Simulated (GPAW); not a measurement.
# ZnMo3 (Pm-3m) in GPAW: notebook, part 2 of 2

GPAW 26.7.0. Earlier steps stand in the parts before.

## (4) Single point, LDA

run.py

```python
from ase.dft.bandgap import bandgap
from ase.io import read, write
from ase.units import GPa
from gpaw import GPAW, PW

atoms = read('ZnMo3.xyz')

calc = GPAW(mode=PW(600),
            xc='LDA',
            kpts={'size': (7, 7, 7), 'gamma': True},
            occupations={'name': 'methfessel-paxton', 'order': 0, 'width': 0.02},
            nbands=47,
            convergence={'density': 1e-05, 'energy': 1e-05},
            maxiter=150,
            txt='gpaw.txt')
atoms.calc = calc
energy = atoms.get_potential_energy()
forces = atoms.get_forces()
stress = atoms.get_stress()
calc.write('gs.gpw')
write('result.traj', atoms)
print(f'Energy: {energy:.6f} eV')
print('Forces (eV/A):')
print(forces.round(4))
print('Stress (GPa):', (stress / GPa).round(3))
print('Fermi level:', round(calc.get_fermi_level(), 4), 'eV')
print(f'Gap: {bandgap(calc)[0]:.4f} eV, direct: {bandgap(calc, direct=True)[0]:.4f} eV')
```

ZnMo3.xyz

```xyz
4
Lattice="3.9431540000 0.0000000000 0.0000000000 0.0000000000 3.9431540000 0.0000000000 0.0000000000 0.0000000000 3.9431540000" Properties=species:S:1:pos:R:3 pbc="T T T"
Mo     1.9715770000      1.9715770000      0.0000000000
Mo     1.9715770000      0.0000000000      1.9715770000
Mo     0.0000000000      1.9715770000      1.9715770000
Zn     0.0000000000      0.0000000000      0.0000000000
```

Potentials or basis: the program's PAW data sets (release 1.2.1) made for this functional, pw.

Run with:

```bash
OMP_NUM_THREADS=1 python run.py
```

gpaw.txt:

```text
__  _  _
 | _ |_)|_||  |
 |__||  | ||/\| - 26.7.0

Input parameters:
  mode=PW(ecut=600.0),
  convergence={'density': 1e-05, 'energy': 1e-05},
  kpts=MonkhorstPack(size=(7, 7, 7), gamma=True),
  maxiter=150,
  nbands=47,
  occupations=Occupations(name='methfessel-paxton', order=0, width=0.02),
  xc=XC(name='LDA')

Diagonalizing LCAO Hamiltonian
Converting LCAO to pw mode
   .---------.
  /|         |
 * |         |
 |Mo         |
 | |  Mo     |
 | .---------.
 |/    Mo   /
 Zn--------*

Atoms  # Å, Bohr magnetons
|   | symbol |        x |        y |        z |    initial magnetic moments |
|---|--------|----------|----------|----------|-----------------------------|
| 0 |     Mo | 1.971577 | 1.971577 | 0.000000 | ( 0.0000,  0.0000,  0.0000) |
| 1 |     Mo | 1.971577 | 0.000000 | 1.971577 | ( 0.0000,  0.0000,  0.0000) |
| 2 |     Mo | 0.000000 | 1.971577 | 1.971577 | ( 0.0000,  0.0000,  0.0000) |
| 3 |     Zn | 0.000000 | 0.000000 | 0.000000 | ( 0.0000,  0.0000,  0.0000) |

Unit cell  # Å
| periodic |        x |        y |        z |  lengths |    angles |
|----------|----------|----------|----------|----------|-----------|
|      yes | 3.943154 | 0.000000 | 0.000000 | 3.943154 | 90.000000 |
|      yes | 0.000000 | 3.943154 | 0.000000 | 3.943154 | 90.000000 |
|      yes | 0.000000 | 0.000000 | 3.943154 | 3.943154 | 90.000000 |

Number of symmetries: 48
Symmetry operations  # r_c * U_cc + t_c -> r_c
|    | kind |            matrix            |
|----|------|------------------------------|
|  0 |  E   |  1, 0, 0,  0, 1, 0,  0, 0, 1 |
|  1 |  σ   |  1, 0, 0,  0, 1, 0,  0, 0,-1 |
|  2 |  σ   |  1, 0, 0,  0, 0, 1,  0, 1, 0 |
|  3 |  C4  |  1, 0, 0,  0, 0, 1,  0,-1, 0 |
|  4 |  C4  |  1, 0, 0,  0, 0,-1,  0, 1, 0 |
|  5 |  σ   |  1, 0, 0,  0, 0,-1,  0,-1, 0 |
|  6 |  σ   |  1, 0, 0,  0,-1, 0,  0, 0, 1 |
|  7 |  C2  |  1, 0, 0,  0,-1, 0,  0, 0,-1 |
|  8 |  σ   |  0, 1, 0,  1, 0, 0,  0, 0, 1 |
|  9 |  C2  |  0, 1, 0,  1, 0, 0,  0, 0,-1 |
| 10 |  C3  |  0, 1, 0,  0, 0, 1,  1, 0, 0 |
| 11 |  S6  |  0, 1, 0,  0, 0, 1, -1, 0, 0 |
| 12 |  S6  |  0, 1, 0,  0, 0,-1,  1, 0, 0 |
| 13 |  C3  |  0, 1, 0,  0, 0,-1, -1, 0, 0 |
| 14 |  C4  |  0, 1, 0, -1, 0, 0,  0, 0, 1 |
| 15 |  S4  |  0, 1, 0, -1, 0, 0,  0, 0,-1 |
| 16 |  C3  |  0, 0, 1,  1, 0, 0,  0, 1, 0 |
| 17 |  S6  |  0, 0, 1,  1, 0, 0,  0,-1, 0 |
| 18 |  σ   |  0, 0, 1,  0, 1, 0,  1, 0, 0 |
| 19 |  C4  |  0, 0, 1,  0, 1, 0, -1, 0, 0 |
| 20 |  C2  |  0, 0, 1,  0,-1, 0,  1, 0, 0 |
| 21 |  S4  |  0, 0, 1,  0,-1, 0, -1, 0, 0 |
| 22 |  S6  |  0, 0, 1, -1, 0, 0,  0, 1, 0 |
| 23 |  C3  |  0, 0, 1, -1, 0, 0,  0,-1, 0 |
| 24 |  S6  |  0, 0,-1,  1, 0, 0,  0, 1, 0 |
| 25 |  C3  |  0, 0,-1,  1, 0, 0,  0,-1, 0 |
| 26 |  C4  |  0, 0,-1,  0, 1, 0,  1, 0, 0 |
| 27 |  σ   |  0, 0,-1,  0, 1, 0, -1, 0, 0 |
| 28 |  S4  |  0, 0,-1,  0,-1, 0,  1, 0, 0 |
| 29 |  C2  |  0, 0,-1,  0,-1, 0, -1, 0, 0 |
| 30 |  C3  |  0, 0,-1, -1, 0, 0,  0, 1, 0 |
| 31 |  S6  |  0, 0,-1, -1, 0, 0,  0,-1, 0 |
| 32 |  C4  |  0,-1, 0,  1, 0, 0,  0, 0, 1 |
| 33 |  S4  |  0,-1, 0,  1, 0, 0,  0, 0,-1 |
| 34 |  S6  |  0,-1, 0,  0, 0, 1,  1, 0, 0 |
| 35 |  C3  |  0,-1, 0,  0, 0, 1, -1, 0, 0 |
| 36 |  C3  |  0,-1, 0,  0, 0,-1,  1, 0, 0 |
| 37 |  S6  |  0,-1, 0,  0, 0,-1, -1, 0, 0 |
| 38 |  σ   |  0,-1, 0, -1, 0, 0,  0, 0, 1 |
| 39 |  C2  |  0,-1, 0, -1, 0, 0,  0, 0,-1 |
| 40 |  σ   | -1, 0, 0,  0, 1, 0,  0, 0, 1 |
| 41 |  C2  | -1, 0, 0,  0, 1, 0,  0, 0,-1 |
| 42 |  C2  | -1, 0, 0,  0, 0, 1,  0, 1, 0 |
| 43 |  S4  | -1, 0, 0,  0, 0, 1,  0,-1, 0 |
| 44 |  S4  | -1, 0, 0,  0, 0,-1,  0, 1, 0 |
| 45 |  C2  | -1, 0, 0,  0, 0,-1,  0,-1, 0 |
| 46 |  C2  | -1, 0, 0,  0,-1, 0,  0, 0, 1 |
| 47 |  i   | -1, 0, 0,  0,-1, 0,  0, 0,-1 |

BZ-sampling:
  Number of BZ points: 343
  Number of IBZ points: 20

  Monkhorst-Pack size: [7, 7, 7]
  Monkhorst-Pack shift: [0, 0, 0]

K-points  # in reciprocal-cell coordinates
|     |                                coordinates |     weight |
|-----|--------------------------------------------|------------|
|   0 | (  0.00000000,   0.00000000,   0.00000000) | 0.00291545 |
|   1 | (  0.14285714,   0.00000000,   0.00000000) | 0.01749271 |
|   2 | (  0.14285714,   0.14285714,   0.00000000) | 0.03498542 |
|   3 | (  0.14285714,   0.14285714,   0.14285714) | 0.02332362 |
|   4 | (  0.28571429,   0.00000000,   0.00000000) | 0.01749271 |
|   5 | (  0.28571429,   0.14285714,   0.00000000) | 0.06997085 |
|   6 | (  0.28571429,   0.14285714,   0.14285714) | 0.06997085 |
|   7 | (  0.28571429,   0.28571429,   0.00000000) | 0.03498542 |
|   8 | (  0.28571429,   0.28571429,   0.14285714) | 0.06997085 |
|   9 | (  0.28571429,   0.28571429,   0.28571429) | 0.02332362 |
| ... |                                            |            |
|  19 | (  0.42857143,   0.42857143,   0.42857143) | 0.02332362 |

Plane wave coefficients: 2103
Cutoff: 600.0 eV

Spin-components: 1 (collinear spins)
Bands:           47
Projectors:      24
Spin-degeneracy: 2
Datatype:        complex128

Parallelization:
  kpt:    1
  domain: 1
  band:   1

Density:
  Valence electrons: 54.0
  Components: 1
  Grid points: [24 24 24]
  Charge: 0.0  # |e|

Potential:
  Grid points: [24 24 24]

species:
  Mo:
    name:    Molybdenum
    Z:       42.0
    valence: 14
    core:    28
    charge:  0.0  # [|e|]
    compensation charges:
      type: gauss
      rc: 0.38  # [Å]
      lmax: 2
    cutoffs:
      filter: 2.16  # [Å]
      core: 1.42  # [Å]
    projectors
    | kind |    occ | energy [eV] | rcut [Å] |
    |------|--------|-------------|----------|
    |   4s |  2.000 |     -64.384 |    1.238 |
    |   5s |  1.000 |      -4.319 |    1.238 |
    |   4p |  6.000 |     -38.595 |    1.296 |
    |   5p |  0.000 |      -1.161 |    1.296 |
    |   4d |  5.000 |      -3.933 |    1.296 |
    |    d |        |      23.278 |    1.296 |

    Using partial waves for Mo as LCAO basis

  Zn:
    name:    Zinc
    Z:       30.0
    valence: 12
    core:    18
    charge:  0.0  # [|e|]
    compensation charges:
      type: gauss
      rc: 0.37  # [Å]
      lmax: 2
    cutoffs:
      filter: 2.14  # [Å]
      core: 2.28  # [Å]
    projectors
    | kind |    occ | energy [eV] | rcut [Å] |
    |------|--------|-------------|----------|
    |   4s |  2.000 |      -6.218 |    1.286 |
    |   4p |  0.000 |      -1.230 |    1.270 |
    |   3d | 10.000 |     -10.426 |    1.180 |
    |    s |        |      20.994 |    1.286 |
    |    p |        |      25.981 |    1.270 |
    |    d |        |      16.786 |    1.180 |

    Using partial waves for Zn as LCAO basis

Reference energy: -378847.340817  # eV

eigensolver:
  PPCG
  Converge bands: occupied
  niter=2

density mixing:
  MSR1-Mixer
  Pratt-step length: 0.05
  Maximum mixing coefficient: 0.75
  Old densities: 10
  SVD Regularization: 0.005
  Good broyden scale: 1.0
  Trust region scale: 1.0
  Backstep threshold: 4.0
  History deletion threshold: 6.0
  Fourier metric: weight=20.0, sigma=0.015

occupation numbers:
  Methfessel-Paxton:
    width: 0.0200  # eV
    order: 0

poisson solver:
  ecut: 4800.0  # eV

xc functional:
  name: None

convergence criteria:
- Maximum integral of absolute [dens]ity change: 1e-05 electrons / valence electron
- Maximum [total energy] change in last 3 cyles: 1e-05 eV / valence electron
- Maximum integral of absolute [eigenst]ate change: 4e-08 eV^2 / valence electron
maximum number of iterations: 150

SCF iterations
|iter     | |      energy | eigst |  dens |
|---------|-|-------------|-------|-------|
|iter:   1| |  -41.566449 | +0.53 |       |
|iter:   2| |  -41.082574 | -1.46 | -1.06 |
|iter:   3| |  -38.913309 | -0.84 | -1.09 |
|iter:   4| |  -38.762761 | -2.27 | -1.70 |
|iter:   5| |  -38.757373 | -3.26 | -2.10 |
|iter:   6| |  -38.756724 | -3.91 | -2.61 |
|iter:   7| |  -38.756572 | -4.84 | -3.00 |
|iter:   8| |  -38.756593c| -5.79 | -3.50 |
|iter:   9| |  -38.756595c| -7.40c| -4.37 |
|iter:  10| |  -38.756596c| -8.02c| -4.76 |
|iter:  11| |  -38.756596c| -8.86c| -5.98c|

Converged in 11 steps
Energy contributions relative to reference atoms: (reference = -378847.340817)

Energy contributions:
  Kinetic:         -52.725904
  Coulomb:          37.567411
  Zero:             -0.718386
  External:          0.000000
  Xc:              -22.879203
  Entropy:          -0.001029
  Spinorbit:         0.000000
  ----------------------------
  Free energy:     -38.757110
  Extrapolated:    -38.756596

dipole moment: (-22.495192, -22.495192, -22.495192)  # |e|*Ang

Fermi level: 11.485
Eigenvalues  # (at kpt = [0.000, 0.000, 0.000])
| band index |      eig [eV] | occ [0-2] |
|------------|---------------|-----------|
|          0 |       -49.416 |     2.000 |
|        ... |               |           |
|         16 |         4.091 |     2.000 |
|         17 |         4.091 |     2.000 |
|         18 |         5.871 |     2.000 |
|         19 |         8.139 |     2.000 |
|         20 |         8.139 |     2.000 |
|         21 |         8.139 |     2.000 |
|         22 |         8.494 |     2.000 |
|         23 |         8.494 |     2.000 |
|         24 |        12.405 |     0.000 |
|         25 |        12.405 |     0.000 |
|         26 |        12.405 |     0.000 |
|         27 |        13.573 |     0.000 |
|         28 |        13.573 |     0.000 |
|         29 |        13.573 |     0.000 |
|         30 |        14.077 |     0.000 |
|         31 |        14.077 |     0.000 |
|        ... |               |           |
|         46 |        30.981 |     0.000 |

No gap
No difference between direct/indirect transitions

Forces  # eV/Ang
|        x |        y |        z |
|----------|----------|----------|
|  0.00000 |  0.00000 | -0.00000 |  # Mo   0
|  0.00000 | -0.00000 |  0.00000 |  # Mo   1
| -0.00000 |  0.00000 |  0.00000 |  # Mo   2
|  0.00000 | -0.00000 |  0.00000 |  # Zn   3

Stress tensor  # eV/Ang^3
|         x |         y |        z |
|-----------|-----------|----------|
|  0.087741 | -0.000000 | 0.000000 |
| -0.000000 |  0.087741 | 0.000000 |
|  0.000000 |  0.000000 | 0.087741 |

# Writing to gs.gpw (mode='')
```

Run time: 34 s. Hardware: 1 thread of Arm Neoverse V2, shared host; peak memory 0.2 GiB.

What came out:

```yaml
Free_energy: -38.7571 eV
Pressure: -14.1 GPa
Band_gap_on_the_k_mesh: none (metal or under the smearing width)
```

Levels at points of the mesh, in eV from the Fermi level:
| k point | band 24 | band 25 | band 26 | band 27 | band 28 | band 29 | band 30 | band 31 |
| --- | --- | --- | --- | --- | --- | --- | --- | --- |
| (0.00, 0.00, 0.00) | -2.99 | 0.92 | 0.92 | 0.92 | 2.09 | 2.09 | 2.09 | 2.59 |

## (5) Relaxation of cell and atoms, PBEsol+D3(BJ) (volume scaled by 0.88)

run.py

```python
from ase.calculators.mixing import SumCalculator
from ase.filters import FrechetCellFilter
from ase.io import read, write
from ase.optimize import FIRE
from dftd3.ase import DFTD3
from gpaw import GPAW, PW, setup_paths

setup_paths.insert(0, '.')

atoms = read('POSCAR')

calc = GPAW(mode=PW(600),
            xc='PBEsol',
            kpts={'size': (7, 7, 7), 'gamma': True},
            occupations={'name': 'methfessel-paxton', 'width': 0.2, 'order': 1},
            nbands=47,
            convergence={'density': 1e-05, 'forces': 0.0001},
            maxiter=150,
            txt='gpaw.txt')
atoms.calc = SumCalculator([calc, DFTD3(method='pbesol', damping='d3bj')])
opt = FIRE(FrechetCellFilter(atoms), trajectory='relax.traj', logfile='-')
done = opt.run(fmax=0.05, steps=40)
calc.write('gs.gpw')
write('result.traj', atoms)
print('Converged:', done)
print('Cell:', atoms.cell.cellpar().round(4))
print('Volume:', round(atoms.get_volume(), 4))
print(atoms.get_scaled_positions().round(5))
```

POSCAR

```
ZnMo3
1.0
    3.7786612750      0.0000000000      0.0000000000
    0.0000000000      3.7786612750      0.0000000000
    0.0000000000      0.0000000000      3.7786612750
Mo Zn
3 1
Direct
    0.5000000000      0.5000000000      0.0000000000
    0.5000000000      0.0000000000      0.5000000000
    0.0000000000      0.5000000000      0.5000000000
    0.0000000000      0.0000000000      0.0000000000
```

Potentials or basis: PAW data sets generated in the run's folder for this functional, pw.

Run with:

```bash
gpaw-setup -f PBEsol Mo Zn
OMP_NUM_THREADS=1 python run.py
```

Wall time 5.2 min (1 thread of Arm Neoverse V2, shared host); peak memory 0.37 GiB.

Results (log left out):

- Free energy: -39.8953 eV
- Relaxed volume: 14.27 Å³/atom
- Relaxed cell: a = 3.851 Å, b = 3.851 Å, c = 3.851 Å, α = 90.00°, β = 90.00°, γ = 90.00°
- Space group after relaxing (to 0.05 Å): Pm-3m (No. 221)
- Energy gained by relaxing: 35.9 meV/atom
- Ionic steps: 12
- Pressure after relaxing: -0.2 GPa
- Band gap on the k mesh: none (metal or under the smearing width)
- Dispersion energy per atom: -0.662 eV

The path:
| step | energy change (eV) | largest force (eV/Å) | pressure (GPa) | volume (Å³) |
| --- | --- | --- | --- | --- |
| 1 | 0.0000 | 0.0000 | 15.60 | 53.95 |
| 2 | -0.0470 | 0.0000 | 12.58 | 54.49 |
| 3 | -0.1081 | 0.0000 | 7.38 | 55.47 |
| 4 | -0.1425 | 0.0000 | 1.31 | 56.74 |
| 5 | -0.1294 | 0.0000 | -4.41 | 58.09 |
| 6 | -0.1306 | 0.0000 | -4.23 | 58.05 |
| 7 | -0.1327 | 0.0000 | -3.89 | 57.96 |
| 8 | -0.1354 | 0.0000 | -3.39 | 57.84 |
| 9 | -0.1384 | 0.0000 | -2.75 | 57.68 |
| 10 | -0.1411 | 0.0000 | -1.99 | 57.50 |
| 11 | -0.1430 | 0.0000 | -1.14 | 57.30 |
| 12 | -0.1438 | 0.0000 | -0.23 | 57.09 |

Final structure:
```
Mo Zn
1.0
     3.85052    0.00000    0.00000
     0.00000    3.85052    0.00000
     0.00000    0.00000    3.85052
Mo Zn
3 1
Direct
  0.50000 0.50000 0.00000
  0.50000 0.00000 0.50000
  0.00000 0.50000 0.50000
  0.00000 0.00000 0.00000
```

Levels at points of the mesh, in eV from the Fermi level:
| k point | band 24 | band 25 | band 26 | band 27 | band 28 | band 29 | band 30 | band 31 |
| --- | --- | --- | --- | --- | --- | --- | --- | --- |
| (0.00, 0.00, 0.00) | -3.24 | 1.00 | 1.00 | 1.00 | 2.20 | 2.20 | 2.20 | 2.85 |

Caveat: the real-space grid changes only in steps as the cell moves; this smearing can pin the Fermi level at a band edge; pairwise dispersion overbinds metals, which lowers pressure and volume.

## (6) For comparison

An earlier run on the cell as given: functional PBE; potentials or basis GPAW PAW data sets (gpaw-data 1.2.1); cutoff 600 eV; basis pw; k mesh 7 × 7 × 7; occupations fermi-dirac, width 0.05 eV; no spin polarisation.

- Pressure: -1.6 GPa
- Band gap on the k mesh: none (metal or under the smearing width)

## (7) Summary

| task | level | potentials or basis | cell | smearing | smearing order | optimizer | fmax | max steps | convergence | gap on the mesh (eV) | pressure (GPa) |
| --- | --- | --- | --- | --- | --- | --- | --- | --- | --- | --- | --- |
| single point | PBE | GPAW PAW data sets (gpaw-data 1.2.1), pw | as given | fermi-dirac 0.05 eV | - | - | - | - | - | none | -1.6 |
| single point | RPBE | the program's PAW data sets (release 1.2.1) made for this functional, pw | as given | gaussian 0.05 eV | - | - | - | - | - | none | 2.4 |
| single point | LDA | the program's PAW data sets (release 1.2.1) made for this functional, pw | as given | gaussian 0.02 eV | - | - | - | - | - | none | -14.1 |
| relaxation of cell and atoms | PBEsol+D3(BJ) | PAW data sets generated in the run's folder for this functional, pw | relaxed from: volume scaled by 0.88 | methfessel-paxton 0.2 eV | 1 | FIRE | 0.05 eV/Å | 40 | density=1e-05 forces=0.0001 | none | -0.2 |

Alike in all rows: no spin polarisation; k mesh 7 × 7 × 7; cutoff (eV) 600.

Caveats: the real-space grid changes only in steps as the cell moves (some runs); this smearing can pin the Fermi level at a band edge (some runs); pairwise dispersion overbinds metals, which lowers pressure and volume (some runs).

Absolute energies hang on the potentials; compare differences alone.
